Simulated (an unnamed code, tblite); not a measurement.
# The cluster Mg₁₄S₁₄: spin-state energies by level

Aim: set other spin states of the cluster Mg₁₄S₁₄ against its singlet, on many levels of theory.

Method: as each input shows; program: unnamed code, Gaussian basis.

Levels to be run: triplet, at the geometry of the singlet (GFN1-xTB, GFN2-xTB, PBE0-D4/def2-SVP, PBE-D4/def2-SVP); the singlet's energies come from earlier runs.

**1. The geometry**

The geometry is that of the singlet, from an earlier relaxation (PBE-D4/def2-SVP, loosely relaxed).

28 atoms, charge 0, spin multiplicity 1.

Bond lengths: Mg1–S2 2.305 Å, Mg1–S8 2.459 Å, Mg1–S10 2.667 Å, S2–Mg3 2.323 Å, Mg3–S4 2.462 Å, Mg3–S24 2.562 Å, S4–Mg5 2.462 Å, S4–Mg11 2.479 Å, S4–Mg25 2.505 Å, Mg5–S6 2.323 Å, Mg5–S26 2.562 Å, S6–Mg7 2.304 Å, Mg7–S12 2.671 Å, Mg7–S14 2.459 Å, S8–Mg9 2.382 Å, S8–Mg15 2.451 Å, Mg9–S10 2.453 Å, Mg9–S16 2.425 Å and more. Angles: S2–Mg1–S8 143.9°, S2–Mg1–S10 107.8°, S8–Mg1–S10 97.5°, Mg1–S2–Mg3 87.1°, S2–Mg3–S4 140.8°, S2–Mg3–S24 125.1°, S4–Mg3–S24 93.8°, Mg3–S4–Mg5 167.7°, Mg3–S4–Mg11 94.1°, Mg3–S4–Mg25 86.4°, Mg5–S4–Mg11 94.3°, Mg5–S4–Mg25 86.5°, Mg11–S4–Mg25 78.3°, S4–Mg5–S6 140.5°, S4–Mg5–S26 93.6°, S6–Mg5–S26 125.5°, Mg5–S6–Mg7 86.8°, S6–Mg7–S12 107.9° and more.

**2. Triplet at the fixed geometry, GFN1-xTB**

Tight binding, by tblite at 300 K electronic temperature and without a spin-polarisation term:

```python
tblite.interface.Calculator('GFN1-xTB', numbers, positions, charge=0, uhf=2).singlepoint()
```

Energy -1703.3499 eV.

**3. Triplet at the fixed geometry, GFN2-xTB**

Tight binding, by tblite at 300 K electronic temperature and without a spin-polarisation term:

```python
tblite.interface.Calculator('GFN2-xTB', numbers, positions, charge=0, uhf=2).singlepoint()
```

Energy -1475.8920 eV.

**4. Triplet at the fixed geometry, PBE0-D4/def2-SVP**

Contents of in.yaml:

```yaml
crystal:
  periodic: [false, false, false]
  atoms:
    - {symbol: Mg, position_ang: [0.364245, -5.200710, 0.197724]}
    - {symbol: S, position_ang: [0.033269, -4.969495, -2.071420]}
    - {symbol: Mg, position_ang: [0.251296, -2.679146, -1.750241]}
    - {symbol: S, position_ang: [-1.117121, -0.642270, -1.545811]}
    - {symbol: Mg, position_ang: [-2.192936, 1.562838, -1.748894]}
    - {symbol: S, position_ang: [-4.288044, 2.512149, -2.073692]}
    - {symbol: Mg, position_ang: [-4.312286, 2.920594, 0.194154]}
    - {symbol: S, position_ang: [1.837904, -6.191156, 1.898964]}
    - {symbol: Mg, position_ang: [1.966053, -3.890307, 2.501480]}
    - {symbol: S, position_ang: [0.133290, -2.784942, 1.303661]}
    - {symbol: Mg, position_ang: [-0.828941, -0.482449, 0.911497]}
    - {symbol: S, position_ang: [-2.341618, 1.500239, 1.305156]}
    - {symbol: Mg, position_ang: [-2.388687, 3.650818, 2.486819]}
    - {symbol: S, position_ang: [-4.449519, 4.690309, 1.895518]}
    - {symbol: Mg, position_ang: [3.817264, -5.532839, 0.611513]}
    - {symbol: S, position_ang: [3.947914, -2.969095, 1.449986]}
    - {symbol: Mg, position_ang: [2.231802, -1.420289, 0.715545]}
    - {symbol: S, position_ang: [1.353748, 0.789976, 1.162928]}
    - {symbol: Mg, position_ang: [-0.121126, 2.652772, 0.708104]}
    - {symbol: S, position_ang: [-0.593928, 4.912744, 1.451305]}
    - {symbol: Mg, position_ang: [-2.885030, 6.064292, 0.602204]}
    - {symbol: S, position_ang: [4.907990, -5.328835, -1.429720]}
    - {symbol: Mg, position_ang: [4.033300, -3.197415, -1.209997]}
    - {symbol: S, position_ang: [2.465956, -1.391771, -1.772061]}
    - {symbol: Mg, position_ang: [1.048637, 0.603043, -1.368369]}
    - {symbol: S, position_ang: [0.034725, 2.826960, -1.779608]}
    - {symbol: Mg, position_ang: [-0.750742, 5.084855, -1.210390]}
    - {symbol: S, position_ang: [-2.157392, 6.909130, -1.436356]}
basis:
  gaussian: {orbitals: def2-SVP, fitting: {mean_field: def2-universal-jkfit}}
magnetization: {spin_polarized: true, initial_magnetization: 2}
hamiltonian: {xc: pbe0, dispersion: d4}
scf: {omitted_lower_state_checks: [starts]}
output: {orbitals: {seedname: orbitals}}
```

Run with:

```bash
$ dft run in.yaml --threads 2 --pin off --events-out ev --progress --plain --max-ram 32768MiB --backend cuda --devices 0, --max-vram 18GiB
```

Output:

```text
Functional definition: PBE0
  name "PBE0"
  cite "Adamo & Barone, J. Chem. Phys. 110, 6158 (1999) doi:10.1063/1.478522"
  cite "Perdew, Burke & Ernzerhof, Phys. Rev. Lett. 77, 3865 (1996) doi:10.1103/PhysRevLett.77.3865"
  parent pbe
  parameter a = 0.25
  parameter kappa = 0.804
  parameter beta = 0.06672455060314922
  exchange = (1 - a)*pbe_x(kappa = kappa, mu = beta*pi^2/3) + a*exact_x
  correlation = pbe_c(beta = beta)
these checks for a lower state are left out or cut short: starts
3360 factors; integrals over basis functions are off by at most 5.3e-2 eV
mean field evaluation 1: about -227785.2836 eV, gradient 4.2e1 eV
mean field evaluation 2: about -227776.0728 eV, gradient 5.4e1 eV
mean field evaluation 4: about -227794.7494 eV, gradient 1.4e1 eV
mean field evaluation 8: about -227797.6149 eV, gradient 1.7e0 eV
mean field evaluation 16: about -227797.6342 eV, gradient 2.6e-1 eV
mean field evaluation 32: about -227797.6622 eV, gradient 2.1e-5 eV
mean field -227797.66219621 eV, -8371.4096789096 hartree, gradient 5.5e-6 eV, S^2 2.013950; 0 other end points of the search recorded, 0 dependent functions left out
reference -227797.66228498 eV, -8371.4096821719 hartree; 197, 195 occupied and 307, 309 virtual orbitals, 3360 factors
Total energy: -227800.17844565 eV, -8371.5021493707 hartree
Checks for a lower state left out: starts
```

It took 33 s on 1 × H100 (card shared with other runs) with 2 threads of AMD EPYC 7R13, shared host; peak host memory 1.3 GiB.

HOMO -3.47 eV, LUMO -5.86 eV (over both spins; with the spin held, an empty level of the minority spin lies below the top filled one); ⟨S²⟩ 2.014 (pure: 2.00).

**5. Triplet at the fixed geometry, PBE-D4/def2-SVP**

start.molden holds the orbitals of an earlier run on this state, given as this run's starting guess.

Changes to in.yaml since step 4:

```diff
@@ -32,5 +32,5 @@
 basis:
-  gaussian: {orbitals: def2-SVP, fitting: {mean_field: def2-universal-jkfit}}
+  gaussian: {orbitals: def2-SVP, fitting: {mean_field: def2-universal-jkfit}, initial_orbitals: start.molden}
 magnetization: {spin_polarized: true, initial_magnetization: 2}
-hamiltonian: {xc: pbe0, dispersion: d4}
+hamiltonian: {xc: pbe, dispersion: d4}
 scf: {omitted_lower_state_checks: [starts]}
```

The command is unchanged.

Output:

```text
Functional definition: PBE
  name "PBE"
  cite "Perdew, Burke & Ernzerhof, Phys. Rev. Lett. 77, 3865 (1996) doi:10.1103/PhysRevLett.77.3865"
  parent pbe
  parameter kappa = 0.804
  parameter beta = 0.06672455060314922
  exchange = pbe_x(kappa = kappa, mu = beta*pi^2/3)
  correlation = pbe_c(beta = beta)
these checks for a lower state are left out or cut short: starts
3360 factors; integrals over basis functions are off by at most 5.3e-2 eV
mean field evaluation 1: about -227776.9981 eV, gradient 1.1e1 eV
mean field evaluation 2: about -227777.5383 eV, gradient 8.9e-1 eV
mean field evaluation 4: about -227777.7147 eV, gradient 9.6e-2 eV
mean field evaluation 8: about -227777.6972 eV, gradient 2.1e-5 eV
mean field -227777.69721329 eV, -8370.6759793201 hartree, gradient 2.2e-5 eV, S^2 2.004294; 0 other end points of the search recorded, 0 dependent functions left out
reference -227777.69732823 eV, -8370.6759835439 hartree; 197, 195 occupied and 307, 309 virtual orbitals, 3360 factors
Total energy: -227780.45387860 eV, -8370.7772849016 hartree
Checks for a lower state left out: starts
```

It took 20 s on 1 × H100 (card shared with other runs) with 2 threads of AMD EPYC 7R13, shared host; peak host memory 1.2 GiB.

HOMO -3.31 eV, LUMO -5.71 eV (over both spins; with the spin held, an empty level of the minority spin lies below the top filled one); ⟨S²⟩ 2.004 (pure: 2.00).

**6. Triplet less singlet, vertical**

The singlet's energies are those of its earlier runs, whose logs aren't repeated here.

| level | triplet less singlet, vertical (kJ/mol) | time |
| --- | --- | --- |
| GFN1-xTB | +158.3 | – |
| GFN2-xTB | +92.4 | – |
| PBE-D4/def2-SVP | +202.1 | 29 s |
| PBE0-D4/def2-SVP | +281.3 | 41 s |

Times add the two runs. Tight binding without a spin term can't rank spin states.

**7. Summary of results**

| quantity | value |
| --- | --- |
| triplet less singlet, vertical, functionals in def2-SVP | +202.1 (PBE-D4) to +281.3 kJ/mol (PBE0-D4) |

All functionals put the triplet above the singlet, over a spread of 79.3 kJ/mol. The checks for a lower triplet were left out, so another state of that spin may lie lower. These are electronic energies, without zero-point motion, entropy or surroundings.
